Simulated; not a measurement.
# C3H11AlN2: a spread of methods and bases

Aim: run C3H11AlN2 under a spread of inputs, and see what each costs and gives.

Program: an electronic-structure code, Gaussian basis. Level of theory: the settings change from run to run. These are calculated values, not measurements.

**1. The molecule**

An earlier PBE0-D4 in a triple-zeta def2 set relaxation fixed the geometry.

SMILES `C[CH](C)[Al]([NH2])[NH2]`, 17 atoms, charge 0, spin multiplicity 1.

Atoms are counted from 1 here; the program's logs count them from 0.

Bond lengths: C1–C2 1.529 Å, C1–H7 1.095 Å, C1–H8 1.097 Å, C1–H9 1.094 Å, C2–C3 1.528 Å, C2–Al4 1.968 Å, C2–H10 1.100 Å, C3–H11 1.094 Å, C3–H12 1.097 Å, C3–H13 1.095 Å, Al4–N5 1.774 Å, Al4–N6 1.774 Å, N5–H14 1.006 Å, N5–H15 1.007 Å, N6–H16 1.006 Å, N6–H17 1.006 Å. Angles: C2–C1–H7 111.6°, C2–C1–H8 111.4°, C2–C1–H9 112.4°, H7–C1–H8 106.8°, H7–C1–H9 107.1°, H8–C1–H9 107.2°, C1–C2–C3 111.0°, C1–C2–Al4 112.5°, C1–C2–H10 107.3°, C3–C2–Al4 112.5°, C3–C2–H10 107.4°, Al4–C2–H10 105.7°, C2–C3–H11 112.2°, C2–C3–H12 111.4°, C2–C3–H13 111.6°, H11–C3–H12 107.2°, H11–C3–H13 107.2°, H12–C3–H13 106.9° and more.

**2. revPBE/6-31G***

Options: coordinates scaled by 0.92, a grid of angular degree 23, the search for lower states set to full.

in.yaml

```yaml
crystal:
  periodic: [false, false, false]
  atoms:
    - {symbol: C, position_ang: [0.673199, -0.701619, -1.491865]}
    - {symbol: C, position_ang: [-0.296916, -0.605088, -0.477445]}
    - {symbol: C, position_ang: [-0.249681, -1.724812, 0.371532]}
    - {symbol: Al, position_ang: [-0.198021, 0.958494, 0.430808]}
    - {symbol: N, position_ang: [-0.416910, 0.990875, 2.047696]}
    - {symbol: N, position_ang: [0.114201, 2.358160, -0.348382]}
    - {symbol: H, position_ang: [1.606864, -0.707012, -1.113463]}
    - {symbol: H, position_ang: [0.567637, -1.553991, -2.022377]}
    - {symbol: H, position_ang: [0.622884, 0.063119, -2.143977]}
    - {symbol: H, position_ang: [-1.203514, -0.603723, -0.927608]}
    - {symbol: H, position_ang: [-0.980713, -1.708805, 1.063085]}
    - {symbol: H, position_ang: [-0.348385, -2.585371, -0.146817]}
    - {symbol: H, position_ang: [0.626910, -1.779663, 0.864955]}
    - {symbol: H, position_ang: [-0.393821, 1.741584, 2.589178]}
    - {symbol: H, position_ang: [-0.577858, 0.237211, 2.561078]}
    - {symbol: H, position_ang: [0.171718, 3.196711, 0.040122]}
    - {symbol: H, position_ang: [0.264833, 2.423565, -1.259628]}
basis:
  gaussian: {orbitals: "6-31G*", final_grid: {core_spheres: 8, valence_spheres: 7, degree: 23}}
hamiltonian: {xc: {name: revPBE}}
scf: {lower_state_search: full}
```

Launch:

```console
$ dft run in.yaml --threads 4 --pin off --events-out ev --progress --plain --max-ram 11315MiB
```

The log of the run:

```text
Functional definition: revPBE
  name "revPBE"
  cite "Zhang & Yang, Phys. Rev. Lett. 80, 890 (1998) doi:10.1103/PhysRevLett.80.890"
  cite "Perdew, Burke & Ernzerhof, Phys. Rev. Lett. 77, 3865 (1996) doi:10.1103/PhysRevLett.77.3865"
  parameter kappa = 1.245
  parameter beta = 0.06672455060314922
  exchange = pbe_x(kappa = kappa, mu = beta*pi^2/3)
  correlation = pbe_c(beta = beta)
1557 factors; their error is unknown
mean field evaluation 1: about -12831.0329 eV, gradient 1.2e2 eV
mean field evaluation 2: about -12786.8339 eV, gradient 1.7e2 eV
mean field evaluation 4: about -12860.8029 eV, gradient 8.2e0 eV
mean field evaluation 8: about -12860.9481 eV, gradient 1.8e-1 eV
mean field evaluation 16: about -12860.8802 eV, gradient 3.0e-4 eV
mean field evaluation 32: about -12818.7537 eV, gradient 7.8e1 eV
mean field -12860.88016580 eV, -472.6286286756 hartree, gradient 6.4e-5 eV, S^2 0.000000; 0 other end points of the search recorded, 0 dependent functions left out
reference -12860.88021106 eV, -472.6286303387 hartree; 28, 28 occupied and 88, 88 virtual orbitals, 1557 factors
Total energy: -12860.88021106 eV, -472.6286303387 hartree
```

It took 1.4 s on 4 threads of Arm Neoverse V1, shared host.

**3. wB97/def2-TZVP**

Options: high accuracy.

in.yaml

```yaml
crystal:
  periodic: [false, false, false]
  atoms:
    - {symbol: C, position_ang: [0.731739, -0.762629, -1.621592]}
    - {symbol: C, position_ang: [-0.322735, -0.657705, -0.518962]}
    - {symbol: C, position_ang: [-0.271392, -1.874796, 0.403839]}
    - {symbol: Al, position_ang: [-0.215240, 1.041842, 0.468270]}
    - {symbol: N, position_ang: [-0.453163, 1.077038, 2.225756]}
    - {symbol: N, position_ang: [0.124132, 2.563217, -0.378676]}
    - {symbol: H, position_ang: [1.746591, -0.768491, -1.210285]}
    - {symbol: H, position_ang: [0.616997, -1.689121, -2.198236]}
    - {symbol: H, position_ang: [0.677048, 0.068608, -2.330410]}
    - {symbol: H, position_ang: [-1.308168, -0.656220, -1.008270]}
    - {symbol: H, position_ang: [-1.065993, -1.857397, 1.155527]}
    - {symbol: H, position_ang: [-0.378679, -2.810186, -0.159583]}
    - {symbol: H, position_ang: [0.681424, -1.934417, 0.940168]}
    - {symbol: H, position_ang: [-0.428066, 1.893026, 2.814324]}
    - {symbol: H, position_ang: [-0.628107, 0.257838, 2.783780]}
    - {symbol: H, position_ang: [0.186650, 3.474686, 0.043611]}
    - {symbol: H, position_ang: [0.287861, 2.634310, -1.369161]}
basis:
  gaussian: {orbitals: def2-TZVP}
hamiltonian: {xc: {name: wB97}}
accuracy: high
output: {forces: true}
```

Same command.

The log of the run (excerpt; [...] marks lines left out):

```text
Functional definition: wB97
  name "wB97"
  cite "Chai & Head-Gordon, J. Chem. Phys. 128, 084106 (2008) doi:10.1063/1.2834918"
  cite "Becke, J. Chem. Phys. 107, 8554 (1997) doi:10.1063/1.475007"
[...]
  # The coefficients of nought are those of the uniform gas.
[...]
      + integral(e_c_pw_opposite_spin*poly(b97_u_opposite, 1, cos1, cos2, cos3, cos4))
4893 factors; integrals over basis functions are off by at most 4.9e-8 eV
958 factors; integrals over basis functions are off by at most 1.2e-8 eV
[...]
mean field -12871.13853167 eV, -473.0056166679 hartree, gradient 7.7e-8 eV, S^2 0.000000; 0 other end points of the search recorded, 0 dependent functions left out
[...]
reference -12871.13853030 eV, -473.0056166175 hartree; 28, 28 occupied and 230, 230 virtual orbitals, 4893 factors
Total energy: -12871.13853030 eV, -473.0056166175 hartree
[...]
Atom 7 at     0.616997    -1.689121    -2.198236 Å, force     0.000014    -0.007311    -0.005856 eV/Å
Atom 8 at     0.677048     0.068608    -2.330410 Å, force    -0.003843     0.033132    -0.020437 eV/Å
Atom 9 at    -1.308168    -0.656220    -1.008270 Å, force    -0.001164    -0.023666    -0.013654 eV/Å
Atom 10 at    -1.065993    -1.857397     1.155527 Å, force    -0.025114     0.006229     0.029268 eV/Å
Atom 11 at    -0.378679    -2.810186    -0.159583 Å, force    -0.001069    -0.009367    -0.003899 eV/Å
Atom 12 at     0.681424    -1.934417     0.940168 Å, force     0.036836     0.004542     0.016588 eV/Å
Atom 13 at    -0.428066     1.893026     2.814324 Å, force    -0.001068     0.004926     0.019872 eV/Å
Atom 14 at    -0.628107     0.257838     2.783780 Å, force    -0.007243    -0.020993     0.030529 eV/Å
Atom 15 at     0.186650     3.474686     0.043611 Å, force     0.005340     0.018637    -0.005866 eV/Å
Atom 16 at     0.287861     2.634310    -1.369161 Å, force     0.006371     0.015864    -0.027818 eV/Å
Dipole moment:    -0.018899     0.131367     0.059780 e Å
```

It took 53 s on 4 threads of Arm Neoverse V1, shared host; peak memory 2.6 GiB.

Largest force 0.256 eV/Å, dipole 0.70 D.

**4. PBEsol/6-31G***

Changes to in.yaml since step 3:

```diff
@@ -21,5 +21,4 @@
 basis:
-  gaussian: {orbitals: def2-TZVP}
-hamiltonian: {xc: {name: wB97}}
-accuracy: high
+  gaussian: {orbitals: "6-31G*"}
+hamiltonian: {xc: {name: PBEsol}}
 output: {forces: true}
```

The command is unchanged.

The log of the run (excerpt; [...] marks lines left out):

```text
Functional definition: PBEsol
  name "PBEsol"
  cite "Perdew et al., Phys. Rev. Lett. 100, 136406 (2008) doi:10.1103/PhysRevLett.100.136406"
  cite "Perdew, Burke & Ernzerhof, Phys. Rev. Lett. 77, 3865 (1996) doi:10.1103/PhysRevLett.77.3865"
  parent pbesol
[...]
1557 factors; their error is unknown
[...]
mean field -12817.27224017 eV, -471.0260669671 hartree, gradient 1.2e-5 eV, S^2 0.000000; 0 other end points of the search recorded, 0 dependent functions left out
[...]
reference -12817.27228124 eV, -471.0260684763 hartree; 28, 28 occupied and 88, 88 virtual orbitals, 1557 factors
Total energy: -12817.27228124 eV, -471.0260684763 hartree
Atom 0 at     0.731739    -0.762629    -1.621592 Å, force    -0.214033     0.065677     0.258530 eV/Å
Atom 1 at    -0.322735    -0.657705    -0.518962 Å, force     0.199683    -0.040509     0.074891 eV/Å
[...]
Atom 7 at     0.616997    -1.689121    -2.198236 Å, force    -0.042737    -0.394893    -0.247631 eV/Å
Atom 8 at     0.677048     0.068608    -2.330410 Å, force    -0.014095     0.342543    -0.303522 eV/Å
Atom 9 at    -1.308168    -0.656220    -1.008270 Å, force    -0.383570    -0.004498    -0.189707 eV/Å
Atom 10 at    -1.065993    -1.857397     1.155527 Å, force    -0.333073    -0.002136     0.316446 eV/Å
Atom 11 at    -0.378679    -2.810186    -0.159583 Å, force    -0.041358    -0.400462    -0.235889 eV/Å
Atom 12 at     0.681424    -1.934417     0.940168 Å, force     0.390174    -0.030177     0.214546 eV/Å
Atom 13 at    -0.428066     1.893026     2.814324 Å, force     0.024539     0.551432     0.366455 eV/Å
Atom 14 at    -0.628107     0.257838     2.783780 Å, force    -0.107584    -0.552957     0.324980 eV/Å
Atom 15 at     0.186650     3.474686     0.043611 Å, force     0.036244     0.587752     0.301088 eV/Å
Atom 16 at     0.287861     2.634310    -1.369161 Å, force     0.104210     0.004845    -0.640172 eV/Å
Dipole moment:    -0.005306     0.165035     0.085702 e Å
```

It took 1.8 s on 4 threads of Arm Neoverse V1, shared host.

Largest force 0.663 eV/Å, dipole 0.89 D.

**5. RPBE/6-31G***

This run has multiplicity 3, D4 dispersion, relativity set to none.

Changes to in.yaml since step 4:

```diff
@@ -22,3 +22,4 @@
   gaussian: {orbitals: "6-31G*"}
-hamiltonian: {xc: {name: PBEsol}}
+magnetization: {spin_polarized: true, initial_magnetization: 2}
+hamiltonian: {xc: {name: RPBE}, dispersion: d4, pseudopotentials: {relativity: none}}
 output: {forces: true}
```

Launched as before.

The log of the run (excerpt; [...] marks lines left out):

```text
Functional definition: RPBE
  name "RPBE"
  cite "Hammer, Hansen & Nørskov, Phys. Rev. B 59, 7413 (1999) doi:10.1103/PhysRevB.59.7413"
  cite "Perdew, Burke & Ernzerhof, Phys. Rev. Lett. 77, 3865 (1996) doi:10.1103/PhysRevLett.77.3865"
[...]
1557 factors; their error is unknown
[...]
mean field -12863.20333766 eV, -472.7140036666 hartree, gradient 2.8e-6 eV, S^2 2.002940; 10 other end points of the search recorded, 0 dependent functions left out
[...]
reference -12863.20338706 eV, -472.7140054820 hartree; 29, 27 occupied and 87, 89 virtual orbitals, 1557 factors
Total energy: -12864.40238273 eV, -472.7580677601 hartree
Atom 0 at     0.731739    -0.762629    -1.621592 Å, force     0.072347     0.121062     0.118205 eV/Å
Atom 1 at    -0.322735    -0.657705    -0.518962 Å, force     0.029614    -0.709616    -0.426752 eV/Å
[...]
Atom 7 at     0.616997    -1.689121    -2.198236 Å, force    -0.067890    -0.334433    -0.196555 eV/Å
Atom 8 at     0.677048     0.068608    -2.330410 Å, force    -0.031353     0.362686    -0.305493 eV/Å
Atom 9 at    -1.308168    -0.656220    -1.008270 Å, force    -0.416781     0.148546    -0.107685 eV/Å
Atom 10 at    -1.065993    -1.857397     1.155527 Å, force    -0.343606     0.012193     0.322423 eV/Å
Atom 11 at    -0.378679    -2.810186    -0.159583 Å, force    -0.059794    -0.316819    -0.210142 eV/Å
Atom 12 at     0.681424    -1.934417     0.940168 Å, force     0.343083    -0.016142     0.182050 eV/Å
Atom 13 at    -0.428066     1.893026     2.814324 Å, force     0.244624     1.029381     0.549864 eV/Å
Atom 14 at    -0.628107     0.257838     2.783780 Å, force    -0.248583    -1.224518     0.854639 eV/Å
Atom 15 at     0.186650     3.474686     0.043611 Å, force    -0.154223     1.018919     0.640794 eV/Å
Atom 16 at     0.287861     2.634310    -1.369161 Å, force     0.246331     0.116738    -1.524515 eV/Å
Dipole moment:     0.014069     0.087579     0.045677 e Å
```

It took 20 s on 4 threads of Arm Neoverse V1, shared host; peak memory 0.36 GiB.

Largest force 1.549 eV/Å, dipole 0.48 D, ⟨S²⟩ 2.003.

(Part 1 of 2 ends here.)
